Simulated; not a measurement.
# AlAg: element swaps in one structure, part 2 of 3

What happens to the structure of AlAg under Ag → Cu, Al → B? Each swap replaces an element on all its sites; cell and atoms are relaxed again.

DFT PBEsol, scalar-relativistic, plane waves, PAW. The steps go on from the part before.

## Step 4: Coarse relaxation (CuB)

Edit input.yaml of step 3 so:

```diff
@@ -22 +22,6 @@
   eigenvalues: true
+relax:
+  adjacent_minimum: "off"
+  f_tol: 0.05
+  max_steps: 60
+  cell: { stress_tol: 0.5 }
```

Launch:

```sh
dft run input.yaml --threads 1 --pin off --max-ram 2560MiB --backend cpu --events-out ev --progress --plain --runs-dir out
```

What it wrote:

```text
Warning: RAYON_NUM_THREADS=1 ignored (pool sized by the plan → 1); use --threads N
basis.fft_grid_basis auto: the FFT boxes are laid along the combinations [[1, 0, -1], [0, 1, -1], [0, 0, 1]] of the cell's own vectors, 2.542, 2.542 and 7.850 Å long. The dense box has 18×18×54 points. Along the cell's own vectors, as sized, it would have 54×54×54, 9.00 times as many. Of the 12 symmetry operations that the crystal satisfies within crystal.symmetry.tolerance (time reversal apart; of a slab, those that keep its plane) the dense box along the cell's own vectors carries 12, and the one as laid loses 8 of those. basis.fft_grid_basis: typed keeps the cell's own vectors: state it where this run's energies or levels are differenced outside the engine with another run's, or held beside a run that keeps those vectors.
Engine: dft, aarch64-unknown-linux-gnu
Pseudopotentials: kind: paw
Pseudopotential: B, paw, valence charge 3, recommended cutoff 420 eV (normal), B.paw
Pseudopotential: Cu, paw, valence charge 19, recommended cutoff 420 eV (normal), Cu.paw
Functional definition: PBEsol
  exchange = pbesol_x
  correlation = pbesol_c
Crystal: 4 atoms, lattice volume = 43.143 Å³
Basis set: ecut = 420 eV, 865 PW (Γ), FFT grids on a1−a3, a2−a3, a3, exchange–correlation on 36×36×108 points (8 copies of the dense FFT grid, shifted against one another)
Bands: 27, of which v1, the nominal top of the filled ones, is band 22 counted from 1 (21 counted from 0)
Symmetry: 12 space group operations
Space group: R-3m (ITA 166), of the structure as read, at distance tolerance 3.5e-5 Å
k-points: 189 of 1728
Non-local potential: B, projectors of the file, l = 0: 2, l = 1: 2, l = 2: 1
Non-local potential: Cu, projectors of the file, l = 0: 3, l = 1: 2, l = 2: 3, l = 3: 1
PAW form: soft (Blöchl's): semilocal exchange-correlation on the pseudo side does not see the compensation charge
PAW frozen core: B, regenerated for the run's functional, and the local potential with it (the file was generated under x = pbe(κ = 0.804, μ = 0.2195149727645171), c = pbe(β = 0.06672455060314922))
PAW frozen core: Cu, regenerated for the run's functional, and the local potential with it (the file was generated under x = pbe(κ = 0.804, μ = 0.2195149727645171), c = pbe(β = 0.06672455060314922))
PAW one-centre angular grid: B, 110 points (default); XC on 64 Gauss nodes
PAW one-centre angular grid: Cu, 590 points (default); XC on 64 Gauss nodes
Initial density: superposition of atomic densities (neutral atoms: chi_scale 0, normalization atom), corrected by the library's trained network
Initial wavefunctions: pseudopotential atomic-orbital guess
Functional: x = pbesol(κ = 0.804, μ = 0.12345679012345678), c = pbesol(β = 0.046)
SCF iter   1: F=—  HF=-13478.690670 eV  |F-HF|=—  |Δ(HF+E_count)|=         —  Δρ=1.60e-2  dr2=7.36e-2  ethr=1.77e-3  ⟨swp⟩=4.1  Hψ=17524  notcnv=0
preconditioner: auto → none  [metal: Δε(μ)=0.010 eV  Ē_g=7.497 eV  σ=0.100 eV  W_gap=0.06  n_scr=6 (ndim 8)  ℏωp=29.9 eV  f_vac=0.000  D(μ)=1.36/eV (n_scr^D=4)  sad-step TF]
SCF iter   2: F=—  HF=-13478.681465 eV  |F-HF|=—  |Δ(HF+E_count)|=   9.21e-3  Δρ=7.61e-3  dr2=7.50e-2  ethr=1.67e-4  ⟨swp⟩=2.0  Hψ=9574  notcnv=0  defer=75
SCF iter   3: F=—  HF=-13478.672677 eV  |F-HF|=—  |Δ(HF+E_count)|=   8.79e-3  Δρ=3.04e-3  dr2=3.30e-3  ethr=1.67e-4  ⟨swp⟩=2.0  Hψ=5832  notcnv=0  defer=75
SCF iter   4: F=—  HF=-13478.671433 eV  |F-HF|=—  |Δ(HF+E_count)|=   1.24e-3  Δρ=1.34e-3  dr2=7.44e-4  ethr=7.50e-6  ⟨swp⟩=2.0  Hψ=7810  notcnv=0  defer=59
SCF iter   5: F=—  HF=-13478.671259 eV  |F-HF|=—  |Δ(HF+E_count)|=   1.74e-4  Δρ=2.07e-4  dr2=1.13e-5  ethr=1.69e-6  ⟨swp⟩=2.0  Hψ=7207  notcnv=0  defer=59
SCF iter   6: F=—  HF=-13478.671255 eV  |F-HF|=—  |Δ(HF+E_count)|=   3.81e-6  Δρ=4.40e-5  dr2=5.90e-7  ethr=2.57e-8  ⟨swp⟩=2.0  Hψ=7306  notcnv=0  defer=57
SCF iter   7: F=-13478.671255 eV  HF=-13478.671255 eV  |F-HF|=7.31e-10  |Δ(HF+E_count)|=   7.80e-8  Δρ=1.02e-5  dr2=2.15e-8  ethr=2.27e-10  ⟨swp⟩=6.2  Hψ=20184  notcnv=0
SCF 1 converged in 7 iterations: F = -13478.671255 eV  dr2 = 2.15e-8
relax step   1: F+E_penalty+E_count = -13478.67125502 eV  Δ(F+E_penalty+E_count) = +0.000e0 eV  max|allowed force component| = 1.435e0 eV/Å  Δτ_max = 0.0000 Å  P = -24.701 GPa  Ω = 43.143 Å³  (7 SCF iters, dr2 threshold 1.00e-7 eV, accepted)
Crystal: 4 atoms, lattice volume = 39.579 Å³
Basis set: ecut = 420 eV, 763 PW (Γ), FFT grids on a1−a3, a2−a3, a3, exchange–correlation on 36×36×108 points (8 copies of the dense FFT grid, shifted against one another)
Initial density: handed on by an earlier stage of this run
Initial wavefunctions: those handed on with the density
iter 1 solved again at ethr=2.19e-3 eV; its pass at ethr=3.10e-3 eV (dr2=9.64e-1 eV) is discarded
SCF iter   1: F=—  HF=-13479.778498 eV  |F-HF|=—  |Δ(HF+E_count)|=         —  Δρ=4.62e-2  dr2=9.66e-1  ethr=2.19e-3  ⟨swp⟩=1.0  Hψ=25279  notcnv=0
preconditioner: auto → none  [metal: Δε(μ)=0.038 eV  Ē_g=7.777 eV  σ=0.100 eV  W_gap=0.21  n_scr=6 (ndim 8)  ℏωp=31.2 eV  f_vac=0.000  D(μ)=1.05/eV (n_scr^D=4)]
SCF iter   2: F=—  HF=-13479.670655 eV  |F-HF|=—  |Δ(HF+E_count)|=   1.08e-1  Δρ=8.49e-3  dr2=9.78e-2  ethr=2.19e-3  ⟨swp⟩=2.2  Hψ=6465  notcnv=0  defer=1
SCF iter   3: F=—  HF=-13479.661964 eV  |F-HF|=—  |Δ(HF+E_count)|=   8.69e-3  Δρ=1.02e-2  dr2=3.20e-2  ethr=2.22e-4  ⟨swp⟩=2.0  Hψ=9428  notcnv=0  defer=108
SCF iter   4: F=—  HF=-13479.653037 eV  |F-HF|=—  |Δ(HF+E_count)|=   8.93e-3  Δρ=1.18e-3  dr2=5.29e-4  ethr=7.27e-5  ⟨swp⟩=2.0  Hψ=7825  notcnv=0  defer=108
SCF iter   5: F=—  HF=-13479.653005 eV  |F-HF|=—  |Δ(HF+E_count)|=   3.21e-5  Δρ=3.70e-4  dr2=1.05e-5  ethr=1.20e-6  ⟨swp⟩=2.5  Hψ=7701  notcnv=0  defer=108
SCF iter   6: F=—  HF=-13479.653023 eV  |F-HF|=—  |Δ(HF+E_count)|=   1.79e-5  Δρ=7.77e-5  dr2=1.74e-6  ethr=2.39e-8  ⟨swp⟩=2.0  Hψ=8900  notcnv=0  defer=107
SCF iter   7: F=-13479.653023 eV  HF=-13479.653023 eV  |F-HF|=9.90e-8  |Δ(HF+E_count)|=   5.77e-7  Δρ=8.76e-6  dr2=5.47e-8  ethr=9.09e-10  ⟨swp⟩=7.4  Hψ=22926  notcnv=0
SCF 2 converged in 7 iterations: F = -13479.653023 eV  dr2 = 5.47e-8
relax step   2: F+E_penalty+E_count = -13479.65302330 eV  Δ(F+E_penalty+E_count) = -9.818e-1 eV  max|allowed force component| = 1.248e0 eV/Å  Δτ_max = 0.0935 Å  P = -19.085 GPa  Ω = 39.579 Å³  energy of the carried Pulay correction = +2.791e-3 eV  (7 SCF iters, dr2 threshold 4.00e-7 eV, accepted)
Crystal: 4 atoms, lattice volume = 36.442 Å³
Basis set: ecut = 420 eV, 695 PW (Γ), FFT grids on a1−a3, a2−a3, a3, exchange–correlation on 36×36×108 points (8 copies of the dense FFT grid, shifted against one another)
SCF iter   1: F=—  HF=-13480.647602 eV  |F-HF|=—  |Δ(HF+E_count)|=         —  Δρ=6.28e-2  dr2=2.32e0  ethr=3.10e-3  ⟨swp⟩=5.6  Hψ=23978  notcnv=0
preconditioner: auto → none  [metal: Δε(μ)=0.007 eV  Ē_g=8.407 eV  σ=0.100 eV  W_gap=0.04  n_scr=6 (ndim 8)  ℏωp=32.5 eV  f_vac=0.000  D(μ)=2.04/eV (n_scr^D=18)]
SCF iter   2: F=—  HF=-13480.428423 eV  |F-HF|=—  |Δ(HF+E_count)|=   2.19e-1  Δρ=1.71e-2  dr2=2.07e-1  ethr=3.10e-3  ⟨swp⟩=2.0  Hψ=7391  notcnv=0  defer=139
SCF iter   3: F=—  HF=-13480.405983 eV  |F-HF|=—  |Δ(HF+E_count)|=   2.24e-2  Δρ=8.53e-3  dr2=1.74e-2  ethr=4.72e-4  ⟨swp⟩=2.5  Hψ=7155  notcnv=0  defer=139
SCF iter   4: F=—  HF=-13480.401650 eV  |F-HF|=—  |Δ(HF+E_count)|=   4.33e-3  Δρ=1.54e-3  dr2=3.44e-3  ethr=3.96e-5  ⟨swp⟩=2.0  Hψ=8586  notcnv=0  defer=137
SCF iter   5: F=—  HF=-13480.401154 eV  |F-HF|=—  |Δ(HF+E_count)|=   4.96e-4  Δρ=4.84e-4  dr2=2.54e-5  ethr=7.83e-6  ⟨swp⟩=2.0  Hψ=6979  notcnv=0  defer=137
SCF iter   6: F=—  HF=-13480.401166 eV  |F-HF|=—  |Δ(HF+E_count)|=   1.24e-5  Δρ=7.98e-5  dr2=4.24e-6  ethr=5.77e-8  ⟨swp⟩=2.0  Hψ=9134  notcnv=0  defer=137
SCF iter   7: F=—  HF=-13480.401166 eV  |F-HF|=—  |Δ(HF+E_count)|=   8.19e-7  Δρ=2.87e-5  dr2=6.32e-7  ethr=9.63e-9  ⟨swp⟩=2.0  Hψ=7427  notcnv=0  defer=137
SCF iter   8: F=-13480.401166 eV  HF=-13480.401166 eV  |F-HF|=7.36e-9  |Δ(HF+E_count)|=   7.36e-8  Δρ=6.94e-6  dr2=1.29e-8  ethr=9.09e-10  ⟨swp⟩=7.8  Hψ=21331  notcnv=0
the search or the solves at the SCF's close seem to have found levels that the self-consistency loop had missed (the run counts 2). By its estimate they hold under 1e-12 electrons; where the run keeps them, the occupations were computed again with them
SCF 3 converged in 8 iterations: F = -13480.401166 eV  dr2 = 1.29e-8
relax step   3: F+E_penalty+E_count = -13480.40116559 eV  Δ(F+E_penalty+E_count) = -7.481e-1 eV  max|allowed force component| = 8.146e-1 eV/Å  Δτ_max = 0.1221 Å  P = -7.595 GPa  Ω = 36.442 Å³  energy of the carried Pulay correction = +5.456e-3 eV  (8 SCF iters, dr2 threshold 4.00e-7 eV, accepted)
Crystal: 4 atoms, lattice volume = 34.368 Å³
Basis set: ecut = 420 eV, 645 PW (Γ), FFT grids on a1−a3, a2−a3, a3, exchange–correlation on 36×36×108 points (8 copies of the dense FFT grid, shifted against one another)
SCF iter   1: F=—  HF=-13481.046168 eV  |F-HF|=—  |Δ(HF+E_count)|=         —  Δρ=7.45e-2  dr2=3.80e0  ethr=3.10e-3  ⟨swp⟩=5.9  Hψ=25075  notcnv=0
preconditioner: auto → none  [metal: Δε(μ)=0.038 eV  Ē_g=8.974 eV  σ=0.100 eV  W_gap=0.21  n_scr=4 (ndim 8)  ℏωp=33.5 eV  f_vac=0.000  D(μ)=0.97/eV (n_scr^D=4)]
SCF iter   2: F=—  HF=-13480.656076 eV  |F-HF|=—  |Δ(HF+E_count)|=   3.90e-1  Δρ=2.70e-2  dr2=4.71e-1  ethr=3.10e-3  ⟨swp⟩=2.0  Hψ=7405  notcnv=0  defer=124
SCF iter   3: F=—  HF=-13480.595660 eV  |F-HF|=—  |Δ(HF+E_count)|=   6.04e-2  Δρ=6.29e-3  dr2=1.21e-2  ethr=1.07e-3  ⟨swp⟩=2.0  Hψ=6414  notcnv=0  defer=133
SCF iter   4: F=—  HF=-13480.594195 eV  |F-HF|=—  |Δ(HF+E_count)|=   1.46e-3  Δρ=2.50e-3  dr2=2.14e-3  ethr=2.76e-5  ⟨swp⟩=2.1  Hψ=10333  notcnv=0  defer=132
SCF iter   5: F=—  HF=-13480.593406 eV  |F-HF|=—  |Δ(HF+E_count)|=   7.89e-4  Δρ=5.07e-4  dr2=4.13e-5  ethr=4.86e-6  ⟨swp⟩=2.1  Hψ=7588  notcnv=0  defer=132
SCF iter   6: F=—  HF=-13480.593410 eV  |F-HF|=—  |Δ(HF+E_count)|=   4.35e-6  Δρ=2.31e-4  dr2=9.34e-6  ethr=9.39e-8  ⟨swp⟩=2.1  Hψ=8714  notcnv=0  defer=132
SCF iter   7: F=—  HF=-13480.593410 eV  |F-HF|=—  |Δ(HF+E_count)|=   3.67e-7  Δρ=4.00e-5  dr2=5.26e-7  ethr=2.12e-8  ⟨swp⟩=2.2  Hψ=8062  notcnv=0  defer=132
SCF iter   8: F=-13480.593410 eV  HF=-13480.593410 eV  |F-HF|=4.70e-8  |Δ(HF+E_count)|=   1.23e-7  Δρ=1.03e-5  dr2=4.82e-8  ethr=9.09e-10  ⟨swp⟩=9.6  Hψ=25544  notcnv=0
SCF 4 converged in 8 iterations: F = -13480.593410 eV  dr2 = 4.82e-8
relax step   4: F+E_penalty+E_count = -13480.59340996 eV  Δ(F+E_penalty+E_count) = -1.922e-1 eV  max|allowed force component| = 4.921e-1 eV/Å  Δτ_max = 0.1158 Å  P = +8.036 GPa  Ω = 34.368 Å³  energy of the carried Pulay correction = +7.337e-3 eV  (8 SCF iters, dr2 threshold 4.00e-7 eV, accepted)
Crystal: 4 atoms, lattice volume = 35.554 Å³
Basis set: ecut = 420 eV, 671 PW (Γ), FFT grids on a1−a3, a2−a3, a3, exchange–correlation on 36×36×108 points (8 copies of the dense FFT grid, shifted against one another)
iter 1 solved again at ethr=6.39e-4 eV; its pass at ethr=3.10e-3 eV (dr2=2.81e-1 eV) is discarded
SCF iter   1: F=—  HF=-13480.666299 eV  |F-HF|=—  |Δ(HF+E_count)|=         —  Δρ=2.10e-2  dr2=2.81e-1  ethr=6.39e-4  ⟨swp⟩=1.1  Hψ=26631  notcnv=0
preconditioner: auto → none  [metal: Δε(μ)=0.007 eV  Ē_g=9.359 eV  σ=0.100 eV  W_gap=0.04  n_scr=4 (ndim 8)  ℏωp=33.0 eV  f_vac=0.000  D(μ)=1.11/eV (n_scr^D=4)]
SCF iter   2: F=—  HF=-13480.631390 eV  |F-HF|=—  |Δ(HF+E_count)|=   3.49e-2  Δρ=3.12e-3  dr2=7.92e-3  ethr=6.39e-4  ⟨swp⟩=2.3  Hψ=7247  notcnv=0  defer=1
SCF iter   3: F=—  HF=-13480.628873 eV  |F-HF|=—  |Δ(HF+E_count)|=   2.52e-3  Δρ=3.14e-3  dr2=2.36e-3  ethr=1.80e-5  ⟨swp⟩=2.0  Hψ=10036  notcnv=0  defer=3
SCF iter   4: F=—  HF=-13480.628264 eV  |F-HF|=—  |Δ(HF+E_count)|=   6.09e-4  Δρ=6.15e-4  dr2=2.10e-4  ethr=5.37e-6  ⟨swp⟩=2.0  Hψ=7229  notcnv=0  defer=3
SCF iter   5: F=—  HF=-13480.628239 eV  |F-HF|=—  |Δ(HF+E_count)|=   2.46e-5  Δρ=2.46e-4  dr2=7.00e-6  ethr=4.77e-7  ⟨swp⟩=2.1  Hψ=7249  notcnv=0  defer=3
SCF iter   6: F=—  HF=-13480.628245 eV  |F-HF|=—  |Δ(HF+E_count)|=   5.68e-6  Δρ=5.27e-5  dr2=1.83e-6  ethr=1.59e-8  ⟨swp⟩=2.0  Hψ=8358  notcnv=0  defer=3
SCF iter   7: F=-13480.628245 eV  HF=-13480.628245 eV  |F-HF|=6.48e-8  |Δ(HF+E_count)|=   7.50e-8  Δρ=5.43e-6  dr2=3.14e-9  ethr=9.09e-10  ⟨swp⟩=6.8  Hψ=27204  notcnv=0
SCF 5 converged in 7 iterations: F = -13480.628245 eV  dr2 = 3.14e-9
relax step   5: F+E_penalty+E_count = -13480.62824492 eV  Δ(F+E_penalty+E_count) = -3.483e-2 eV  max|allowed force component| = 1.857e-1 eV/Å  Δτ_max = 0.0327 Å  P = -0.234 GPa  Ω = 35.554 Å³  energy of the carried Pulay correction = +6.249e-3 eV  (7 SCF iters, dr2 threshold 4.00e-7 eV, accepted)
Crystal: 4 atoms, lattice volume = 35.562 Å³
Basis set: ecut = 420 eV, 683 PW (Γ), FFT grids on a1−a3, a2−a3, a3, exchange–correlation on 36×36×108 points (8 copies of the dense FFT grid, shifted against one another)
iter 1 solved again at ethr=2.67e-5 eV; its pass at ethr=3.10e-3 eV (dr2=1.18e-2 eV) is discarded
SCF iter   1: F=—  HF=-13480.632676 eV  |F-HF|=—  |Δ(HF+E_count)|=         —  Δρ=3.12e-3  dr2=1.18e-2  ethr=2.67e-5  ⟨swp⟩=2.0  Hψ=21794  notcnv=0
preconditioner: auto → none  [metal: Δε(μ)=0.022 eV  Ē_g=9.180 eV  σ=0.100 eV  W_gap=0.13  n_scr=4 (ndim 8)  ℏωp=32.9 eV  f_vac=0.000  D(μ)=1.14/eV (n_scr^D=4)]
SCF iter   2: F=—  HF=-13480.630875 eV  |F-HF|=—  |Δ(HF+E_count)|=   1.80e-3  Δρ=1.45e-3  dr2=6.04e-4  ethr=2.67e-5  ⟨swp⟩=1.7  Hψ=5470  notcnv=0
SCF iter   3: F=—  HF=-13480.630787 eV  |F-HF|=—  |Δ(HF+E_count)|=   8.83e-5  Δρ=4.90e-4  dr2=1.66e-4  ethr=1.37e-6  ⟨swp⟩=2.1  Hψ=7824  notcnv=0
SCF iter   4: F=—  HF=-13480.630739 eV  |F-HF|=—  |Δ(HF+E_count)|=   4.74e-5  Δρ=1.72e-4  dr2=5.54e-6  ethr=3.78e-7  ⟨swp⟩=2.0  Hψ=7329  notcnv=0
iter 5 did not close the SCF: its close was put off for the readings that it lacked (scf_convergence_deferred on its scf_iter line)
SCF iter   5: F=-13480.630739 eV  HF=-13480.630739 eV  |F-HF|=2.91e-8  |Δ(HF+E_count)|=   5.28e-7  Δρ=3.03e-5  dr2=1.20e-7  ethr=1.26e-8  ⟨swp⟩=2.1  Hψ=9042  notcnv=0
SCF iter   6: F=-13480.630739 eV  HF=-13480.630739 eV  |F-HF|=3.08e-9  |Δ(HF+E_count)|=   6.78e-8  Δρ=7.08e-6  dr2=9.80e-9  ethr=2.72e-10  ⟨swp⟩=4.0  Hψ=24781  notcnv=0
SCF 6 converged in 6 iterations: F = -13480.630739 eV  dr2 = 9.80e-9
relax step   6: F+E_penalty+E_count = -13480.63073880 eV  Δ(F+E_penalty+E_count) = -2.494e-3 eV  max|allowed force component| = 2.069e-2 eV/Å  Δτ_max = 0.0129 Å  P = +0.209 GPa  Ω = 35.562 Å³  energy of the carried Pulay correction = +6.242e-3 eV  (6 SCF iters, dr2 threshold 4.00e-7 eV, accepted)
Basis set: ecut = 420 eV, 683 PW (Γ), FFT grids on a1−a3, a2−a3, a3, exchange–correlation on 36×36×96 points (8 copies of the dense FFT grid, shifted against one another)
Initial wavefunctions: pseudopotential atomic-orbital guess (no wavefunctions were taken with the density)
iter 1 solved again at ethr=2.72e-8 eV; its pass at ethr=3.10e-3 eV (dr2=1.20e-5 eV) is discarded
SCF iter   1: F=—  HF=-13480.625917 eV  |F-HF|=—  |Δ(HF+E_count)|=         —  Δρ=3.77e-4  dr2=8.34e-6  ethr=2.72e-8  ⟨swp⟩=3.0  Hψ=31663  notcnv=0
preconditioner: auto → none  [metal: Δε(μ)=0.018 eV  Ē_g=9.212 eV  σ=0.100 eV  W_gap=0.10  n_scr=4 (ndim 8)  ℏωp=32.9 eV  f_vac=0.000  D(μ)=1.18/eV (n_scr^D=4)]
SCF iter   2: F=—  HF=-13480.625927 eV  |F-HF|=—  |Δ(HF+E_count)|=   9.60e-6  Δρ=2.92e-4  dr2=1.31e-5  ethr=1.89e-8  ⟨swp⟩=2.0  Hψ=9264  notcnv=0
SCF iter   3: F=—  HF=-13480.625927 eV  |F-HF|=—  |Δ(HF+E_count)|=   1.41e-7  Δρ=1.77e-4  dr2=9.68e-6  ethr=1.89e-8  ⟨swp⟩=2.0  Hψ=7687  notcnv=0
SCF iter   4: F=—  HF=-13480.625927 eV  |F-HF|=—  |Δ(HF+E_count)|=   3.90e-7  Δρ=1.81e-5  dr2=1.22e-7  ethr=1.89e-8  ⟨swp⟩=2.0  Hψ=7389  notcnv=0
SCF iter   5: F=—  HF=-13480.625924 eV  |F-HF|=—  |Δ(HF+E_count)|=   3.18e-6  Δρ=6.79e-6  dr2=3.91e-9  ethr=2.78e-10  ⟨swp⟩=2.1  Hψ=6904  notcnv=0
SCF iter   6: F=-13480.625924 eV  HF=-13480.625924 eV  |F-HF|=2.00e-11  |Δ(HF+E_count)|=   3.65e-9  Δρ=7.99e-7  dr2=1.07e-10  ethr=8.88e-12  ⟨swp⟩=1.9  Hψ=17046  notcnv=0
SCF 7 converged in 6 iterations: F = -13480.625924 eV  dr2 = 1.07e-10
relax step   7: F+E_penalty+E_count = -13480.62592389 eV  Δ(F+E_penalty+E_count) = +4.815e-3 eV  max|allowed force component| = 2.061e-2 eV/Å  Δτ_max = 0.0000 Å  P = +0.187 GPa  Ω = 35.562 Å³  stress off target by 2.63e-1 GPa  SCF on the basis re-selected at this cell (its energy is not comparable with the rows above)  (6 SCF iters)
basis re-selected at this cell: Δ(F+E_penalty+E_count) = +4.815e-3 eV, ΔP = -0.022 GPa vs the last step (what re-selecting the basis moved, of the pressure what is left beyond the Pulay correction that the steps carried, after the strain that the cell walked since its last selection, with what the two solves' SCF thresholds leave and, on support functions, any second-order correction that the steps lacked; it is no measure of the basis error at this ecutwfc). The dense FFT grid was sized anew with the basis: this SCF ran on 18×18×48 points, the steps before it on 18×18×54, so part of this shift can come from that change (see relax.cell in the input reference). This SCF's stress stands 2.63e-1 GPa from its target on what of the cell is left free (relax.cell.stress_tol is 5.00e-1 GPa) and its largest allowed force component is 2.06e-2 eV/Å (relax.f_tol is 5.00e-2 eV/Å): within both
SCF converged after 6 iterations
Free energy (F): -13480.625924 eV
Harris-Foulkes:  -13480.625924 eV  (|F-HF|=2.00e-11)
Internal energy: -13480.620030 eV  (E = F + TS)
E sigma→0 (E₀):  -13480.622977 eV
Entropy (-TS):   -0.005894 eV (-1.473 meV/atom)
Fermi energy:    15.572496 eV
--- Per-component energies (eV) ---
  E_band       = -731.541099
  E_kinetic    = 693.189663
  E_local      = -10578.031044  (includes V_loc(G=0)·N_el)
  E_nonlocal   = 800.911952
  E_hartree    = 4776.456375
  E_xc         = -243.028519
  E_vxc        = -308.395324  (∫ρ·V_xc dr)
  E_paw        = -3396.914378  (= ΣΔE_a)
  E_vpaw       = -892.129119  (= ΣTr[D̂ρ^β])
  E_aug_tail   = 0.000488  (compensation charges beyond the density's cutoff)
  E_ewald      = -5533.646393
  E_core_change = 0.441826  (= ΣΔE_core)
  E_smearing   = -0.005894  (= −TS)
  E_closure    = -0.000000  (closes the sum)
  Σ components = -13480.625924   (vs F -13480.625924, Δ=0.00e0)
--- Forces (eV/Å), atoms counted from 1 ---
  atom   1  B     -0.00000000     0.00000000    -0.02060647
  atom   2  B      0.00000000    -0.00000000     0.02060647
  atom   3  Cu    -0.00000000    -0.00000000    -0.01031642
  atom   4  Cu     0.00000000     0.00000000     0.01031642
  max |Σ_I F_I| component: 4.63e-18 eV/Å
--- Stress (GPa, compression-positive) ---
        0.262716      -0.000000       0.000000
       -0.000000       0.262716       0.000000
        0.000000       0.000000       0.035526
  P = ⅓ Tr σ = 0.1870 GPa (1.870 kbar)
--- Band table (eV; the first three rows and the last of 189) ---
  k-point 0: bands = ["-97.3732", "-97.3674", "-54.9713", "-54.9227", "-54.7990", "-54.7990", "-54.7927", "-54.7927", "1.1003", "5.8053", "6.8889", "10.5307", "11.6207", "11.9984", "11.9984", "12.0200", "12.0200", "12.7409", "12.7409", "12.9800", "12.9800", "13.9503", "20.1801", "21.4339", "21.4339", "25.4884", "25.4884"]
  k-point 1: bands = ["-97.3722", "-97.3666", "-54.9697", "-54.9227", "-54.8063", "-54.8010", "-54.8001", "-54.7944", "1.2827", "5.9784", "7.1319", "10.6099", "11.5878", "11.9326", "11.9649", "12.0866", "12.0953", "12.5724", "12.7068", "12.7651", "12.9763", "14.5400", "20.0426", "20.7792", "20.9546", "25.2832", "25.7106"]
  k-point 2: bands = ["-97.3696", "-97.3645", "-54.9652", "-54.9227", "-54.8261", "-54.8203", "-54.8065", "-54.7991", "1.8271", "6.4925", "7.8208", "10.8055", "11.3967", "11.7643", "11.8585", "12.2431", "12.2800", "12.3342", "12.6444", "12.7583", "12.9619", "15.4948", "18.3783", "19.9680", "20.7556", "24.4382", "25.8901"]
  k-point 188: bands = ["-97.3731", "-97.3674", "-54.9713", "-54.9227", "-54.7990", "-54.7990", "-54.7927", "-54.7927", "1.1755", "4.8549", "8.8311", "10.0675", "11.6615", "11.9915", "11.9915", "12.0275", "12.0275", "12.4392", "12.7353", "12.7353", "12.9851", "12.9851", "21.4422", "21.4422", "22.8426", "25.4650", "25.4650"]
--- Relaxed structure (6 steps of the walk, 6 accepted, 1 SCFs on fresh bases) ---
  F+E_penalty+E_count = -13480.62592389 eV   max|allowed force component| = 2.061e-2 eV/Å   (the final SCF, on the basis selected at the relaxed cell)
  cell:  # Å, volume = 35.5617 Å³
    - [1.2464395060680826, 0.7196321843569915, 6.6076829605108]
    - [-1.2464395060680826, 0.7196321843569915, 6.6076829605108]
    - [-1.4714694192063907e-33, -1.4392643687139846, 6.6076829605108]
  atoms:
    - { symbol: B, position: [0.3620692981896609, 0.3620692981896609, 0.3620692981896609] }
    - { symbol: B, position: [0.6379307018103391, 0.6379307018103391, 0.637930701810339] }
    - { symbol: Cu, position: [0.8875416299317701, 0.8875416299317701, 0.8875416299317702] }
    - { symbol: Cu, position: [0.11245837006822951, 0.11245837006822951, 0.11245837006822948] }
```

Wall time 1.7 min (1 thread of Arm Neoverse V1, shared host); peak memory 0.46 GiB.

Relaxation path:

| step | energy from step 1 (eV/cell) | largest force component (eV/Å) | pressure (GPa) | volume (Å³) |
| --- | --- | --- | --- | --- |
| 1 | 0.0000 | 1.4352 | -24.70 | 43.14 |
| 2 | -0.9818 | 1.2478 | -19.08 | 39.58 |
| 3 | -1.7299 | 0.8146 | -7.60 | 36.44 |
| 4 | -1.9222 | 0.4921 | 8.04 | 34.37 |
| 5 | -1.9570 | 0.1857 | -0.23 | 35.55 |
| 6 | -1.9595 | 0.0207 | 0.21 | 35.56 |
| 7 | -1.9547 | 0.0206 | 0.19 | 35.56 |

Step 1 is the start. Step 7 repeats the geometry before it on a plane-wave basis chosen anew for that cell, so its energy need not be comparable with the rows above.

Lengths and angles in the start's conventional setting:

|  | before | after | change |
| --- | --- | --- | --- |
| a (Å) | 2.542 | 2.493 | -1.9 % |
| b (Å) | 2.542 | 2.493 | -1.9 % |
| c (Å) | 23.135 | 19.823 | -14.3 % |
| volume (Å³/atom) | 10.79 | 8.89 | -17.6 % |
| shortest distance (Å) | 2.368 | 1.836 | -22.5 % |
| space group (0.01 Å) | R-3m | R-3m | same |

The run keeps the 12 symmetry operations of the start, so it could not have lowered the symmetry.

[end of part 2 of 3]
